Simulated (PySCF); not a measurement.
# As2 (SMILES [As]#[As]) at wB97X-V/STO-3G

What is the vertical singlet–triplet gap of As2 at wB97X-V/STO-3G? 

Program for the calculation: PySCF 2.14.0.

8 further runs of the same task are left out: 2 that didn't finish, 6 set aside as unsound or not needed.

## 1. The structure to begin with

The species is As2 (2 atoms), meant as a singlet with charge 0. SMILES: `[As]#[As]`. Geometry: relaxed at PBE0-D4/def2-TZVP.

Bond lengths: As1–As2 2.089 Å.

## 2. A single-point energy at wB97X-V/STO-3G

Contents of input.py:

```python
# As2
from pyscf import gto, dft

mol = gto.Mole()
mol.atom = '''
As       0.000000       0.000000       0.002480
As       0.000000       0.000000       2.091490
'''
mol.verbose = 4
mol.spin = 0
mol.max_memory = 1860
mol.basis = 'sto-3g'
mol.charge = 0
mol.build()

mf = dft.RKS(mol, xc='wb97x-v')
mf.nlcgrids.level = 1
mf.conv_tol = 1e-10
mf.grids.level = 5
mf.kernel()
if not mf.converged:
    mf = mf.newton().run(mf.mo_coeff, mf.mo_occ)

e_final = mf.e_tot
print('Final energy', e_final)
```

Command:

```sh
OMP_NUM_THREADS=1 python input.py
```

Standard output:

```text
PySCF version 2.14.0

[INPUT] num. atoms = 2
[INPUT] num. electrons = 66
[INPUT] charge = 0
[INPUT] spin (= nelec alpha-beta = 2S) = 0
[INPUT] symmetry False subgroup None
[INPUT] Mole.unit = angstrom
[INPUT] Symbol           X                Y                Z      unit          X                Y                Z       unit  Magmom
[INPUT]  1 As     0.000000000000   0.000000000000   0.002480000000 AA    0.000000000000   0.000000000000   0.004686520789 Bohr   0.0
[INPUT]  2 As     0.000000000000   0.000000000000   2.091490000000 AA    0.000000000000   0.000000000000   3.952343292267 Bohr   0.0

nuclear repulsion = 275.859848776157
number of shells = 16
number of NR pGTOs = 108
number of NR cGTOs = 36
basis = sto-3g
ecp = {}

******** <class 'pyscf.dft.rks.RKS'> ********
method = RKS
initial guess = minao
damping factor = 0
level_shift factor = 0
DIIS = <class 'pyscf.scf.diis.CDIIS'>
diis_start_cycle = 1
diis_space = 8
diis_damp = 0
SCF conv_tol = 1e-10
SCF conv_tol_grad = None
SCF max_cycles = 50
direct_scf = True
direct_scf_tol = 1e-13
XC library pyscf.dft.libxc version 7.0.0
    S. Lehtola, C. Steigemann, M. J.T. Oliveira, and M. A.L. Marques.,  SoftwareX 7, 1–5 (2018)
XC functionals = wb97x-v
    N. Mardirossian and M. Head-Gordon.,  Phys. Chem. Chem. Phys. 16, 9904-9924 (2014)
radial grids:
    Treutler-Ahlrichs [JCP 102, 346 (1995); DOI:10.1063/1.469408] (M4) radial grids

becke partition: Becke, JCP 88, 2547 (1988); DOI:10.1063/1.454033
pruning grids: <function nwchem_prune>
grids dens level: 5
symmetrized grids: False
atomic radii adjust function: <function treutler_atomic_radii_adjust>
** Following is NLC and NLC Grids **
NLC functional = wb97x-v
radial grids:
    Treutler-Ahlrichs [JCP 102, 346 (1995); DOI:10.1063/1.469408] (M4) radial grids

becke partition: Becke, JCP 88, 2547 (1988); DOI:10.1063/1.454033
pruning grids: <function nwchem_prune>
grids dens level: 1
symmetrized grids: False
atomic radii adjust function: <function treutler_atomic_radii_adjust>
small_rho_cutoff = 0
Set gradient conv threshold to 1e-05
Initial guess from minao.
tot grids = 89472
tot grids = 14664
init E= -4415.26252417368
  HOMO = -0.653268658049123  LUMO = -0.447966066877383  gap/eV = 5.58657
cycle= 1 E= -4420.82835139581  delta_E= -5.57  |g|= 0.28  |ddm|= 2.35
  HOMO = -0.238182677881149  LUMO = 0.118757133252651  gap/eV = 9.71283
cycle= 2 E= -4420.84288258228  delta_E= -0.0145  |g|= 0.0208  |ddm|= 0.31
  HOMO = -0.243780578692394  LUMO = 0.114316787266959  gap/eV = 9.74433
cycle= 3 E= -4420.84315706338  delta_E= -0.000274  |g|= 0.00447  |ddm|= 0.0534
  HOMO = -0.244635135594394  LUMO = 0.113635927468144  gap/eV = 9.74905
cycle= 4 E= -4420.84316921668  delta_E= -1.22e-05  |g|= 0.000199  |ddm|= 0.0129
  HOMO = -0.244617888938285  LUMO = 0.113644400990904  gap/eV = 9.74881
cycle= 5 E= -4420.84316925255  delta_E= -3.59e-08  |g|= 4.28e-05  |ddm|= 0.000549
  HOMO = -0.24461746087279  LUMO = 0.113644765253943  gap/eV = 9.74881
cycle= 6 E= -4420.84316925428  delta_E= -1.73e-09  |g|= 3.01e-06  |ddm|= 0.000137
  HOMO = -0.244618432515455  LUMO = 0.113644296724084  gap/eV = 9.74883
cycle= 7 E= -4420.84316925428  delta_E= -2.73e-12  |g|= 7.35e-09  |ddm|= 1.16e-05
  HOMO = -0.244618433408995  LUMO = 0.113644295489288  gap/eV = 9.74883
Extra cycle  E= -4420.84316925428  delta_E= -3.64e-12  |g|= 8.34e-10  |ddm|= 9.04e-09
converged SCF energy = -4420.84316925428
Final energy -4420.843169254282
```

Run time: 8.7 s. Hardware: 1 thread of Arm Neoverse V2, shared host; peak memory 0.24 GiB.

## 3. The triplet, same level

Contents of calc.py:

```python
from pyscf import gto, dft

mol = gto.M(
    atom='''
As     0.000000     0.000000     0.004687
As     0.000000     0.000000     3.952343
''',
    basis='sto-3g',
    spin=2,
    verbose=3,
    unit='bohr',
    charge=0,
    max_memory=1860,
)

myscf = dft.UKS(mol, xc='wb97x-v')
myscf.grids.level = 5
myscf.conv_tol = 1e-10
myscf.nlcgrids.level = 1
myscf.kernel()
if not myscf.converged:
    myscf = myscf.newton().run(myscf.mo_coeff, myscf.mo_occ)

e_final = myscf.e_tot
print('Final energy', e_final)
```

Command:

```sh
OMP_NUM_THREADS=1 python calc.py
```

Standard output:

```text
WARN: HOMO -0.447966032983074 >= LUMO -0.653268664378485

converged SCF energy = -4420.71596688937  <S^2> = 2.0042238  2S+1 = 3.0028145
Final energy -4420.715966889369
```

Run time: 11 s. Hardware: 1 thread of Arm Neoverse V2, shared host; peak memory 0.24 GiB.

## 4. Results

Level: wB97X-V/STO-3G.

```
                                        quantity           value
                           singlet: total energy  -4420.84317 Eh
                          singlet: dipole moment          0.00 D
                            singlet: HOMO energy        -6.66 eV
                            singlet: LUMO energy         3.09 eV
                          singlet: HOMO–LUMO gap         9.75 eV
                           triplet: total energy  -4420.71597 Eh
                          triplet: dipole moment          0.00 D
     triplet: HOMO energy (highest over α and β)        -3.47 eV
      triplet: LUMO energy (lowest over α and β)        -0.39 eV
                                   triplet: ⟨S²⟩           2.004
vertical energy of the triplet above the singlet        3.461 eV
```

At this shape the triplet lies 3.46 eV (80 kcal/mol) above the singlet. In a minimal basis such a difference can be off by several eV, whatever the method.
